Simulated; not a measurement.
**The series with 14 electrons, Cs⁴¹⁺ to Mt⁹⁵⁺**

What does a rising nuclear charge do to the levels of a fixed set of electrons? The series is run ion by ion, each ion in its NIST ground configuration.

The numbers are computed with a radial shooting solver on a logarithmic mesh, Libxc functionals (scalar-relativistic Kohn-Sham, PBE, spin-unpolarised, spherical densities, finite nucleus), except any that are marked as measured or tabulated.

**1. The atom as given**

| Quantity | Value |
| --- | --- |
| electrons | 14 |
| ions | Cs⁴¹⁺, Ce⁴⁴⁺, Pm⁴⁷⁺, Gd⁵⁰⁺, Ho⁵³⁺, Yb⁵⁶⁺, Ta⁵⁹⁺, Os⁶²⁺, Au⁶⁵⁺, Pb⁶⁸⁺, At⁷¹⁺, Ra⁷⁴⁺, Pa⁷⁷⁺, Pu⁸⁰⁺, Bk⁸³⁺, Fm⁸⁶⁺, Lr⁸⁹⁺, Sg⁹²⁺, Mt⁹⁵⁺ |
| configuration | NIST ground configuration of each |

**2. Cs⁴¹⁺, [Ne] 3s2 3p2**

Input:

```text
Z 55
configuration [Ne] 3s2 3p2 4s0 3d0 4p0
relativity scalar-relativistic
functional pbe,pbe
spin unpolarised
nucleus finite rms 4.8041 fm
c 137.035999084
```

**3. Ce⁴⁴⁺, [Ne] 3s2 3p2**

Input:

```text
Z 58
configuration [Ne] 3s2 3p2 4s0 3d0 4p0
relativity scalar-relativistic
functional pbe,pbe
spin unpolarised
nucleus finite rms 4.8771 fm
c 137.035999084
```

**4. Pm⁴⁷⁺, [Ne] 3s2 3p2**

Input:

```text
Z 61
configuration [Ne] 3s2 3p2 4s0 3d0 4p0
relativity scalar-relativistic
functional pbe,pbe
spin unpolarised
nucleus finite rms 4.962 fm
c 137.035999084
```

**5. Gd⁵⁰⁺, [Ne] 3s2 3p2**

Input:

```text
Z 64
configuration [Ne] 3s2 3p2 4s0 3d0 4p0
relativity scalar-relativistic
functional pbe,pbe
spin unpolarised
nucleus finite rms 5.1569 fm
c 137.035999084
```

**6. Ho⁵³⁺, [Ne] 3s2 3p2**

Input:

```text
Z 67
configuration [Ne] 3s2 3p2 4s0 3d0 4p0
relativity scalar-relativistic
functional pbe,pbe
spin unpolarised
nucleus finite rms 5.2022 fm
c 137.035999084
```

**7. Yb⁵⁶⁺, [Ne] 3s2 3p2**

Input:

```text
Z 70
configuration [Ne] 3s2 3p2 4s0 3d0 4p0
relativity scalar-relativistic
functional pbe,pbe
spin unpolarised
nucleus finite rms 5.3108 fm
c 137.035999084
```

**8. Ta⁵⁹⁺, [Ne] 3s2 3p2**

Input:

```text
Z 73
configuration [Ne] 3s2 3p2 4s0 3d0 4p0
relativity scalar-relativistic
functional pbe,pbe
spin unpolarised
nucleus finite rms 5.3507 fm
c 137.035999084
```

**9. Os⁶²⁺, [Ne] 3s2 3p2**

Input:

```text
Z 76
configuration [Ne] 3s2 3p2 4s0 3d0 4p0
relativity scalar-relativistic
functional pbe,pbe
spin unpolarised
nucleus finite rms 5.4126 fm
c 137.035999084
```

**10. Au⁶⁵⁺, [Ne] 3s2 3p2**

Input:

```text
Z 79
configuration [Ne] 3s2 3p2 4s0 3d0 4p0
relativity scalar-relativistic
functional pbe,pbe
spin unpolarised
nucleus finite rms 5.4371 fm
c 137.035999084
```

**11. Pb⁶⁸⁺, [Ne] 3s2 3p2**

Input:

```text
Z 82
configuration [Ne] 3s2 3p2 4s0 3d0 4p0
relativity scalar-relativistic
functional pbe,pbe
spin unpolarised
nucleus finite rms 5.5012 fm
c 137.035999084
```

**12. At⁷¹⁺, [Ne] 3s2 3p2**

Input:

```text
Z 85
configuration [Ne] 3s2 3p2 4s0 3d0 4p0
relativity scalar-relativistic
functional pbe,pbe
spin unpolarised
nucleus finite rms 5.5391 fm
c 137.035999084
```

**13. Ra⁷⁴⁺, [Ne] 3s2 3p2**

Input:

```text
Z 88
configuration [Ne] 3s2 3p2 4s0 3d0 4p0
relativity scalar-relativistic
functional pbe,pbe
spin unpolarised
nucleus finite rms 5.7211 fm
c 137.035999084
```

**14. Pa⁷⁷⁺, [Ne] 3s2 3p2**

Input:

```text
Z 91
configuration [Ne] 3s2 3p2 4s0 3d0 4p0
relativity scalar-relativistic
functional pbe,pbe
spin unpolarised
nucleus finite rms 5.6995 fm
c 137.035999084
```

**15. Pu⁸⁰⁺, [Ne] 3s2 3p2**

Input:

```text
Z 94
configuration [Ne] 3s2 3p2 4s0 3d0 4p0
relativity scalar-relativistic
functional pbe,pbe
spin unpolarised
nucleus finite rms 5.8948 fm
c 137.035999084
```

**16. Bk⁸³⁺, [Ne] 3s2 3p2**

Input:

```text
Z 97
configuration [Ne] 3s2 3p2 4s0 3d0 4p0
relativity scalar-relativistic
functional pbe,pbe
spin unpolarised
nucleus finite rms 5.8153 fm
c 137.035999084
```

**17. Fm⁸⁶⁺, [Ne] 3s2 3p2**

Input:

```text
Z 100
configuration [Ne] 3s2 3p2 4s0 3d0 4p0
relativity scalar-relativistic
functional pbe,pbe
spin unpolarised
nucleus finite rms 5.8852 fm
c 137.035999084
```

**18. Lr⁸⁹⁺, [Ne] 3s2 3p2**

Input:

```text
Z 103
configuration [Ne] 3s2 3p2 4s0 3d0 4p0
relativity scalar-relativistic
functional pbe,pbe
spin unpolarised
nucleus finite rms 5.9465 fm
c 137.035999084
```

**19. Sg⁹²⁺, [Ne] 3s2 3p2**

Input:

```text
Z 106
configuration [Ne] 3s2 3p2 4s0 3d0 4p0
relativity scalar-relativistic
functional pbe,pbe
spin unpolarised
nucleus finite rms 5.9666 fm
c 137.035999084
```

**20. Mt⁹⁵⁺, [Ne] 3s2 3p2**

Input:

```text
Z 109
configuration [Ne] 3s2 3p2 4s0 3d0 4p0
relativity scalar-relativistic
functional pbe,pbe
spin unpolarised
nucleus finite rms 6.0196 fm
c 137.035999084
```

What does the calculation give? Wanted: for each run, ion; E; ε(3s); ε(3p); ε(3d, empty); ε(4s, empty); ε(4p, empty); <r>(3p).

**Answer**, as computed:

```
  ion  E (hartree)  ε(3s) (eV)  ε(3p) (eV)  ε(3d, empty) (eV)  ε(4s, empty) (eV)  ε(4p, empty) (eV)  <r>(3p) (bohr)
Cs⁴¹⁺   -6271.0809     -3193.1     -3021.7            -2828.9            -1690.1            -1619.7          0.2599
Ce⁴⁴⁺   -7042.2335     -3652.5     -3454.1            -3239.4            -1937.8            -1856.3          0.2436
Pm⁴⁷⁺   -7863.9945     -4146.5     -3916.8            -3677.9            -2204.0            -2109.7          0.2292
Gd⁵⁰⁺   -8737.7755     -4676.1     -4410.1            -4144.5            -2489.1            -2380.0          0.2163
Ho⁵³⁺   -9665.2392     -5242.7     -4934.6            -4639.4            -2793.7            -2667.5          0.2046
Yb⁵⁶⁺  -10648.0852     -5847.6     -5490.7            -5162.7            -3118.3            -2972.4          0.1941
Ta⁵⁹⁺  -11688.3310     -6492.2     -6078.8            -5714.4            -3463.7            -3294.9          0.1845
Os⁶²⁺  -12788.1028     -7178.3     -6699.5            -6294.9            -3830.4            -3635.2          0.1757
Au⁶⁵⁺  -13949.8768     -7907.9     -7353.4            -6904.1            -4219.4            -3993.6          0.1677
Pb⁶⁸⁺  -15176.2678     -8683.0     -8040.9            -7542.3            -4631.5            -4370.4          0.1602
At⁷¹⁺  -16470.3937     -9506.1     -8762.8            -8209.7            -5067.7            -4766.0          0.1534
Ra⁷⁴⁺  -17835.1990    -10379.7     -9519.7            -8906.3            -5529.1            -5180.5          0.1470
Pa⁷⁷⁺  -19275.4872    -11307.5    -10312.2            -9632.5            -6017.1            -5614.4          0.1410
Pu⁸⁰⁺  -20794.0581    -12292.2    -11141.2           -10388.3            -6532.9            -6067.9          0.1355
Bk⁸³⁺  -22398.2606    -13339.2    -12007.3           -11174.1            -7078.7            -6541.6          0.1303
Fm⁸⁶⁺  -24091.4438    -14451.9    -12911.4           -11989.9            -7655.8            -7035.7          0.1254
Lr⁸⁹⁺  -25880.9450    -15636.2    -13854.5           -12836.0            -8266.5            -7550.6          0.1208
Sg⁹²⁺  -27774.8237    -16898.7    -14837.3           -13712.7            -8913.6            -8086.9          0.1165
Mt⁹⁵⁺  -29780.7448    -18246.2    -15860.9           -14620.1            -9599.5            -8645.0          0.1124
```

What this shows: From Cs⁴¹⁺ to Mt⁹⁵⁺ the 3p level deepens by a factor 5.25 and shrinks by a factor 2.31. The order of these tabulated levels, which need not hold every outer shell, does not change along the series.

Run times: 19 timed runs behind this took 0.06 to 0.07 s of wall time each (median 0.06 s), on one thread (processor not recorded).
